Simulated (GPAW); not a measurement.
# Sn2Ir (Fm-3m) in GPAW: further runs, part 3 of 3

GPAW 26.7.0. The steps go on from the part before.

### Step 5. Optical spectrum, PBEsol

The input, run.py:

```python
from ase import Atoms
from ase.dft.bandgap import bandgap
from ase.io import write
from gpaw import GPAW, PW, setup_paths
from gpaw.response.df import DielectricFunction

setup_paths.insert(0, '.')

atoms = Atoms(['Ir', 'Sn', 'Sn'],
              cell=[[0.0, 3.169, 3.169],
                    [3.169, 0.0, 3.169],
                    [3.169, 3.169, 0.0]],
              scaled_positions=[[0.0, 0.0, 0.0],
                                [0.75, 0.75, 0.75],
                                [0.25, 0.25, 0.25]],
              pbc=True)

calc = GPAW(mode=PW(400),
            xc='PBEsol',
            kpts={'size': (6, 6, 6), 'gamma': True},
            occupations={'name': 'fermi-dirac', 'width': 0.05},
            nbands=36,
            convergence={'density': 1e-06},
            maxiter=150,
            txt='gpaw.txt')
atoms.calc = calc
energy = atoms.get_potential_energy()
calc.write('gs.gpw')
write('result.traj', atoms)
print(f'Energy: {energy:.6f} eV')
print('Fermi level:', round(calc.get_fermi_level(), 4), 'eV')
print(f'Gap: {bandgap(calc)[0]:.4f} eV, direct: {bandgap(calc, direct=True)[0]:.4f} eV')

dense = calc.fixed_density(kpts={'size': (14, 14, 14), 'gamma': True},
                           nbands=58, convergence={'bands': 52, 'eigenstates': 1e-7},
                           update_fermi_level=True, txt='dense.txt')
dense.write('dense.gpw', mode='all')

df = DielectricFunction('dense.gpw', frequencies={'type': 'nonlinear', 'domega0': 0.05, 'omega2': 10},
                        eta=0.1, ecut=50, nbands=52, rate='eta', txt='df.txt')
for direction in ['x']:
    df.get_dielectric_function(xc='RPA', direction=direction, filename=f'df_{direction}.csv')
```

Potentials or basis: PAW data sets generated in the run's folder for this functional, pw.

Started as:

```bash
gpaw-setup -f PBEsol Ir Sn
OMP_NUM_THREADS=1 python run.py
```

gpaw.txt:

```text
__  _  _
 | _ |_)|_||  |
 |__||  | ||/\| - 26.7.0

Input parameters:
  mode=PW(ecut=400.0),
  convergence={'density': 1e-06},
  kpts=MonkhorstPack(size=(6, 6, 6), gamma=True),
  maxiter=150,
  nbands=36,
  occupations=Occupations(name='fermi-dirac', width=0.05),
  xc=XC(name='PBEsol')

Diagonalizing LCAO Hamiltonian
Converting LCAO to pw mode

                      Sn

            Sn

       Ir

Atoms  # Å, Bohr magnetons
|   | symbol |        x |        y |        z |    initial magnetic moments |
|---|--------|----------|----------|----------|-----------------------------|
| 0 |     Ir | 0.000000 | 0.000000 | 0.000000 | ( 0.0000,  0.0000,  0.0000) |
| 1 |     Sn | 4.753500 | 4.753500 | 4.753500 | ( 0.0000,  0.0000,  0.0000) |
| 2 |     Sn | 1.584500 | 1.584500 | 1.584500 | ( 0.0000,  0.0000,  0.0000) |

Unit cell  # Å
| periodic |        x |        y |        z |  lengths |    angles |
|----------|----------|----------|----------|----------|-----------|
|      yes | 0.000000 | 3.169000 | 3.169000 | 4.481643 | 60.000000 |
|      yes | 3.169000 | 0.000000 | 3.169000 | 4.481643 | 60.000000 |
|      yes | 3.169000 | 3.169000 | 0.000000 | 4.481643 | 60.000000 |

Number of symmetries: 48
Symmetry operations  # r_c * U_cc + t_c -> r_c
|    | kind |            matrix            |
|----|------|------------------------------|
|  0 |  σ   |  1, 0, 0,  1, 0,-1,  1,-1, 0 |
|  1 |  C2  |  1, 0, 0,  1,-1, 0,  1, 0,-1 |
|  2 |  E   |  1, 0, 0,  0, 1, 0,  0, 0, 1 |
|  3 |  σ   |  1, 0, 0,  0, 0, 1,  0, 1, 0 |
|  4 |  C4  |  1, 0,-1,  1, 0, 0,  1,-1, 0 |
|  5 |  S6  |  1, 0,-1,  1,-1, 0,  1, 0, 0 |
|  6 |  σ   |  1, 0,-1,  0, 1,-1,  0, 0,-1 |
[... 154 lines left out ...]
  Backstep threshold: 4.0
  History deletion threshold: 6.0
  Fourier metric: weight=20.0, sigma=0.015

occupation numbers:
  Fermi-Dirac:
    width: 0.0500  # eV

poisson solver:
  ecut: 3200.0  # eV

xc functional:
  name: PBEsol with 2 nearest neighbor stencil

convergence criteria:
- Maximum integral of absolute [dens]ity change: 1e-06 electrons / valence electron
- Maximum [total energy] change in last 3 cyles: 0.0005 eV / valence electron
- Maximum integral of absolute [eigenst]ate change: 4e-08 eV^2 / valence electron
maximum number of iterations: 150

SCF iterations
|iter     | |      energy | eigst |  dens |
|---------|-|-------------|-------|-------|
|iter:   1| |  -20.583148 | +0.14 |       |
|iter:   2| |  -20.399823 | -1.78 | -1.28 |
|iter:   3| |  -19.933835 | -2.13 | -1.34 |
|iter:   4| |  -19.883875 | -3.10 | -1.65 |
|iter:   5| |  -19.881218 | -3.18 | -1.94 |
|iter:   6| |  -19.882784c| -4.28 | -2.54 |
|iter:   7| |  -19.883088c| -4.86 | -2.99 |
|iter:   8| |  -19.883099c| -6.45 | -3.88 |
|iter:   9| |  -19.883100c| -7.76c| -4.57 |
|iter:  10| |  -19.883101c| -7.98c| -5.08 |
|iter:  11| |  -19.883101c| -8.40c| -6.30c|

Converged in 11 steps
Energy contributions relative to reference atoms: (reference = -820219.688512)

Energy contributions:
  Kinetic:          22.341295
  Coulomb:         -18.442345
  Zero:             -0.173444
  External:          0.000000
  Xc:              -23.600534
  Entropy:          -0.016144
  Spinorbit:         0.000000
  ----------------------------
  Free energy:     -19.891173
  Extrapolated:    -19.883101

dipole moment: (-22.848536, -22.848536, -22.848536)  # |e|*Ang

Fermi level: 9.158
Eigenvalues  # (at kpt = [0.000, 0.000, 0.000])
| band index |      eig [eV] | occ [0-2] |
|------------|---------------|-----------|
|          0 |       -39.406 |     2.000 |
|        ... |               |           |
|         12 |       -11.871 |     2.000 |
|         13 |        -2.427 |     2.000 |
|         14 |         4.728 |     2.000 |
|         15 |         4.728 |     2.000 |
|         16 |         4.728 |     2.000 |
|         17 |         6.932 |     2.000 |
[... 8 lines left out ...]
|         26 |        13.696 |     0.000 |
|         27 |        13.696 |     0.000 |
|        ... |               |           |
|         35 |        26.248 |     0.000 |

No gap
No difference between direct/indirect transitions
# Writing to gs.gpw (mode='')
```

df.txt:

```text
NonLinearFrequencyDescriptor(from 0.000 to 79.160 eV, 371 points)
NonLinearFrequencyDescriptor(from 0.000 to 79.160 eV, 371 points)

Calculating chi0 body with:
    Ground state adapter containing:
    Number of spins: 1
    Number of kpoints: 2744
    Number of irreducible kpoints: 104
    Number of completely occupied states: 19
    Number of partially occupied states: 23

    Linear response parametrization:
    q_c: [0.0, 0.0, 0.0]
[... 42 lines left out ...]
    Ground state adapter containing:
    Number of spins: 1
    Number of kpoints: 2744
    Number of irreducible kpoints: 104
    Number of completely occupied states: 19
    Number of partially occupied states: 23

Symmetries of q_c:
    Direct symmetries (Uq -> q): 48
    Indirect symmetries (TUq -> q): 0
In total 48 allowed symmetries.

Integral kind: intraband
Plasma frequency:
[[5.42-0.j 0.  -0.j 0.  +0.j]
 [0.  -0.j 5.42-0.j 0.  -0.j]
 [0.  +0.j 0.  -0.j 5.42-0.j]]

Finished calculating chi0
```

Run time: 4.3 min. Hardware: 1 thread of Arm Neoverse V1, shared host; peak memory 0.5 GiB.

Results:

| Item | Value |
| --- | --- |
| Free energy | -19.8912 eV |
| Band gap on the k mesh | none (metal or under the smearing width) |

Dielectric function (mean over the directions given):
```
energy (eV)  real part  imaginary part
       0.41    -137.36          102.77
       1.04     -16.22           32.79
       1.66      -4.98           13.25
       2.30       0.25           12.63
       2.91       0.90           12.35
       3.56       0.71            9.54
       4.16       2.32            9.10
       4.79       4.38           10.38
       5.53      -5.01           14.06
       6.15      -5.59            8.28
       6.79      -4.19            5.75
       7.38      -4.13            4.32
       8.07      -3.34            3.28
       8.71      -2.53            2.27
       9.27      -2.17            2.04
      10.06      -1.81            1.61
      10.67      -1.50            1.34
      11.31      -1.23            0.95
      11.96      -0.91            0.92
      12.53      -0.69            0.93
      13.24      -0.64            0.78
      13.85      -0.44            0.79
      14.61      -0.43            0.65
      15.26      -0.30            0.53
      15.94      -0.16            0.48
      16.64      -0.09            0.44
      17.36      -0.02            0.32
      18.12       0.12            0.31
      18.90       0.21            0.25
      19.87       0.34            0.22
```

Caveat: the intraband term hangs on this k mesh; the long-wavelength limit can be off by several per cent where d states take part; independent-particle spectra lack excitons. Spin-orbit coupling is left out, which matters for the levels of Ir.

### Step 6. Optical spectrum, PBE

Changes to run.py since step 5:

```diff
@@ -3,6 +3,4 @@
 from ase.io import write
-from gpaw import GPAW, PW, setup_paths
+from gpaw import GPAW, PW
 from gpaw.response.df import DielectricFunction
-
-setup_paths.insert(0, '.')
 
@@ -18,3 +16,3 @@
 calc = GPAW(mode=PW(400),
-            xc='PBEsol',
+            xc='PBE',
             kpts={'size': (6, 6, 6), 'gamma': True},
```

Potentials or basis: GPAW PAW data sets (gpaw-data 1.2.1), pw.

Started as:

```bash
OMP_NUM_THREADS=1 python run.py
```

gpaw.txt:

```text
__  _  _
 | _ |_)|_||  |
 |__||  | ||/\| - 26.7.0

Input parameters:
  mode=PW(ecut=400.0),
  convergence={'density': 1e-06},
  kpts=MonkhorstPack(size=(6, 6, 6), gamma=True),
  maxiter=150,
  nbands=36,
  occupations=Occupations(name='fermi-dirac', width=0.05),
  xc=XC(name='PBE')

Diagonalizing LCAO Hamiltonian
Converting LCAO to pw mode

                      Sn

            Sn

       Ir

Atoms  # Å, Bohr magnetons
|   | symbol |        x |        y |        z |    initial magnetic moments |
|---|--------|----------|----------|----------|-----------------------------|
| 0 |     Ir | 0.000000 | 0.000000 | 0.000000 | ( 0.0000,  0.0000,  0.0000) |
| 1 |     Sn | 4.753500 | 4.753500 | 4.753500 | ( 0.0000,  0.0000,  0.0000) |
| 2 |     Sn | 1.584500 | 1.584500 | 1.584500 | ( 0.0000,  0.0000,  0.0000) |

Unit cell  # Å
[... 192 lines left out ...]
|iter     | |      energy | eigst |  dens |
|---------|-|-------------|-------|-------|
|iter:   1| |  -18.709032 | +0.14 |       |
|iter:   2| |  -18.512711 | -1.78 | -1.27 |
|iter:   3| |  -18.039013 | -2.09 | -1.33 |
|iter:   4| |  -18.001344 | -3.13 | -1.64 |
|iter:   5| |  -18.002813 | -3.13 | -1.91 |
|iter:   6| |  -18.004584c| -4.26 | -2.53 |
|iter:   7| |  -18.004980c| -4.74 | -2.95 |
|iter:   8| |  -18.004992c| -6.36 | -3.83 |
|iter:   9| |  -18.004994c| -7.69c| -4.51 |
|iter:  10| |  -18.004995c| -7.70c| -4.98 |
|iter:  11| |  -18.004995c| -8.33c| -6.16c|

Converged in 11 steps
Energy contributions relative to reference atoms: (reference = -820506.235950)

Energy contributions:
  Kinetic:          29.119164
  Coulomb:         -24.579187
  Zero:             -0.125184
  External:          0.000000
  Xc:              -22.411851
  Entropy:          -0.015874
  Spinorbit:         0.000000
  ----------------------------
  Free energy:     -18.012931
  Extrapolated:    -18.004995

dipole moment: (-22.814615, -22.814615, -22.814615)  # |e|*Ang

Fermi level: 9.342
Eigenvalues  # (at kpt = [0.000, 0.000, 0.000])
| band index |      eig [eV] | occ [0-2] |
|------------|---------------|-----------|
|          0 |       -39.238 |     2.000 |
|        ... |               |           |
|         12 |       -11.798 |     2.000 |
|         13 |        -2.227 |     2.000 |
|         14 |         4.910 |     2.000 |
|         15 |         4.910 |     2.000 |
|         16 |         4.910 |     2.000 |
|         17 |         7.140 |     2.000 |
[... 8 lines left out ...]
|         26 |        13.892 |     0.000 |
|         27 |        13.892 |     0.000 |
|        ... |               |           |
|         35 |        26.416 |     0.000 |

No gap
No difference between direct/indirect transitions
# Writing to gs.gpw (mode='')
```

stdout:

```text
Energy: -18.004995 eV
Fermi level: 9.3422 eV
Gap: 0.0000 eV, direct: 0.0000 eV
```

df.txt:

```text
NonLinearFrequencyDescriptor(from 0.000 to 79.160 eV, 371 points)
NonLinearFrequencyDescriptor(from 0.000 to 79.160 eV, 371 points)

Calculating chi0 body with:
    Ground state adapter containing:
    Number of spins: 1
    Number of kpoints: 2744
    Number of irreducible kpoints: 104
    Number of completely occupied states: 19
    Number of partially occupied states: 23

    Linear response parametrization:
    q_c: [0.0, 0.0, 0.0]
[... 42 lines left out ...]
    Ground state adapter containing:
    Number of spins: 1
    Number of kpoints: 2744
    Number of irreducible kpoints: 104
    Number of completely occupied states: 19
    Number of partially occupied states: 23

Symmetries of q_c:
    Direct symmetries (Uq -> q): 48
    Indirect symmetries (TUq -> q): 0
In total 48 allowed symmetries.

Integral kind: intraband
Plasma frequency:
[[5.4-0.j 0. -0.j 0. +0.j]
 [0. -0.j 5.4-0.j 0. +0.j]
 [0. +0.j 0. +0.j 5.4-0.j]]

Finished calculating chi0
```

It took 4.4 min on 1 thread of Arm Neoverse V1, shared host; peak memory 0.5 GiB.

What came out:

* Free energy: -18.0129 eV
* Band gap on the k mesh: none (metal or under the smearing width)

Dielectric function (mean over the directions given):
```
energy (eV)  real part  imaginary part
       0.41    -136.91          101.59
       1.04     -16.57           32.90
       1.66      -4.96           13.02
       2.30       0.51           12.69
       2.91       1.17           12.24
       3.56       0.90            9.30
       4.16       2.59            8.98
       4.79       4.18            9.99
       5.53      -4.42           14.33
       6.15      -5.46            8.56
       6.79      -4.12            5.72
       7.38      -4.05            4.41
       8.07      -3.29            3.29
       8.71      -2.54            2.24
       9.27      -2.13            2.03
      10.06      -1.81            1.66
      10.67      -1.51            1.36
      11.31      -1.24            0.97
      11.96      -0.93            0.92
      12.53      -0.69            0.92
      13.24      -0.65            0.78
      13.85      -0.44            0.78
      14.61      -0.44            0.64
      15.26      -0.29            0.52
      15.94      -0.16            0.48
      16.64      -0.08            0.44
      17.36      -0.02            0.32
      18.12       0.12            0.31
      18.90       0.21            0.25
      19.87       0.34            0.21
```

Caveat: the intraband term hangs on this k mesh; the long-wavelength limit can be off by several per cent where d states take part; independent-particle spectra lack excitons.

### Step 7. Summary

| level | potentials or basis | gap on the mesh (eV) |
| --- | --- | --- |
| LDA | the program's PAW data sets (release 1.2.1) made for this functional, pw | none |
| AM05 | PAW data sets generated in the run's folder for this functional, pw | none |
| RPBE | the program's PAW data sets (release 1.2.1) made for this functional, pw | none |
| PBEsol | PAW data sets generated in the run's folder for this functional, pw | none |
| PBE | GPAW PAW data sets (gpaw-data 1.2.1), pw | none |

Alike in all rows: task optical spectrum; no spin polarisation; cell as given; k mesh 6 × 6 × 6; cutoff (eV) 400; smearing fermi-dirac 0.05 eV.

Caveats: the intraband term hangs on this k mesh; the long-wavelength limit can be off by several per cent where d states take part; independent-particle spectra lack excitons.

Total energies depend on the potentials used, so only differences within one code and one set of settings carry meaning.
